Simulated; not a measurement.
**Pt (Fm-3m): projected density of states, by script**

The task is a projected density of states, for Pt (Fm-3m).

Computed with an electronic-structure code through its Python package. Level of theory: DFT PBE, plane waves, PAW.

## Step 1: The system

The structure is cubic, space group Fm-3m (No. 225). The conventional cell has a = 3.922 Å, b = 3.922 Å, c = 3.922 Å, α = 90.00°, β = 90.00°, γ = 90.00°. Around Pt (site symmetry m-3m) lie 12 Pt at 2.77 Å.

The script holds or builds the structure itself.

## Step 2: The code

run_pdos.py reads:

```python
"""Which atoms and shells make the states of Pt."""

import warnings

import dft as az
import matplotlib.pyplot as plt
import numpy as np


def main() -> None:
    warnings.simplefilter("ignore", az.DeckWarning)

    pt = (
        az.Lattice.from_parameters(2.773131, 2.773131, 2.773131, alpha=60.0, beta=60.0, gamma=60.0)
        .atom("Pt", (0.0, 0.0, 0.0))
    )

    calc = (
        pt.calculation()
        .occupations("gaussian", width=0.15)
        .functional(az.Functional.PBE)
        .scf(tolerance=1e-10)
        .kpoints(13, 13, 13)
        .scf(extra_bands=8)
        .density_of_states(projected=True, method="smearing", broadening_width=0.15, energy_step=0.1)
    )
    history = []
    done = calc.session().plan().execute(on_event=lambda event: history.append(event["data"]["dr2_ev"]) if event["event"] == "scf_iter" else None)
    summary = done.report
    print("density residual by iteration (eV):", " ".join(f"{value:.1e}" for value in history[:40]))

    dos = done.density_of_states()
    energy = np.asarray(dos.energies_ev) - dos.fermi_ev
    curves = {}
    for site in done.projected_density_of_states().sites:
        for shell in site.shells:
            weight = sum(np.sum(curve.g_bin_mean_per_ev, axis=0) for curve in shell.curves)
            name = f"{site.species} {shell.label}"
            curves[name] = curves.get(name, 0) + weight

    window = (energy > -10) & (energy < 6)
    fig, ax = plt.subplots(figsize=(5.5, 3.5))
    for name, g in curves.items():
        if g[window].max() > 0.05:
            ax.plot(energy[window], g[window], label=name, lw=1)
            print(f"{name:8s} peak {g[window].max():7.3f} states/eV at {energy[window][g[window].argmax()]:6.2f} eV")
    ax.set(xlabel="E - E_F (eV)", ylabel="states/eV")
    ax.legend(fontsize=7)
    fig.tight_layout()
    fig.savefig("pdos.png", dpi=100)


if __name__ == "__main__":
    main()
```

## Step 3: The calls as engine input

The engine receives this input:

```yaml
crystal:
  lattice:
    a: 2.773131
    b: 2.773131
    c: 2.773131
    alpha: 60.0
    beta: 60.0
    gamma: 60.0
  atoms:
    - { symbol: Pt, position: [0.0, 0.0, 0.0] }
kpoints:
  mp_grid:
    grid: [13, 13, 13]
hamiltonian:
  xc: pbe
scf:
  n_extra_bands: 8
  convergence:
    dr2_threshold: 1.0e-10
  occupations:
    method: gaussian
    width: 0.15
output:
  dos:
    de: 0.1
    method:
      smearing:
        sigma: 0.15
    projected: true
```

## Step 4: The run

The run is started by

```
python run_pdos.py
```

Standard output:

```text
density residual by iteration (eV): 2.1e-04 1.7e-04 5.7e-05 1.3e-05 1.3e-06 1.6e-08 1.2e-09 6.8e-11
Pt 6S    peak   0.409 states/eV at   5.64 eV
Pt 5D    peak   2.203 states/eV at  -3.46 eV
```

Run time: 2.6 s. Hardware: 1 thread of Arm Neoverse V1, shared host; peak memory 0.36 GiB.

## Step 5: The run's own record

From the engine's report, whether the script printed it or not:

| item | value |
| --- | --- |
| SCF cycles in all | 8 |
| k-points solved | 84 |
| plane waves | 283 |
| bands | 17 |
| valence electrons | 18 |
| free energy (eV) | -12523.00123 |
| Fermi level (eV) | 23.394 |
| lowest empty less highest filled level on the mesh, by band count (eV) | -2.180 |

## Step 6: The density of states that the run wrote

From dos.tsv among the run's results, states per cell in windows of 2 eV from the Fermi level (on a coarse mesh the curve is spiky, and it ends where the bands solved end):

| from | to | states |
| --- | --- | --- |
| -10 | -8 | 0.16 |
| -8 | -6 | 1.53 |
| -6 | -4 | 2.53 |
| -4 | -2 | 3.14 |
| -2 | 0 | 2.61 |
| 0 | 2 | 1.04 |
| 2 | 4 | 0.53 |
| 4 | 6 | 0.55 |
| 6 | 8 | 0.58 |

## Step 7: What came out

| quantity | value |
| --- | --- |
| free energy | -12523.0012 eV |
| gap on the mesh | none |

Filled and empty levels meet on the mesh: no gap at this level. Reading the output:
- Peaks are the largest values inside the energy window taken; deeper bands lie outside it.
- Spin-orbit coupling, which matters for elements this heavy, is left out.
- Curves are summed over the cell's atoms. Only shells that the potentials hold have channels, so projections don't add up to the total, least of all where a shell is missing (p of most metals); heights and places of peaks move with the mesh.
- The density of states is complete only as far up as bands were computed.
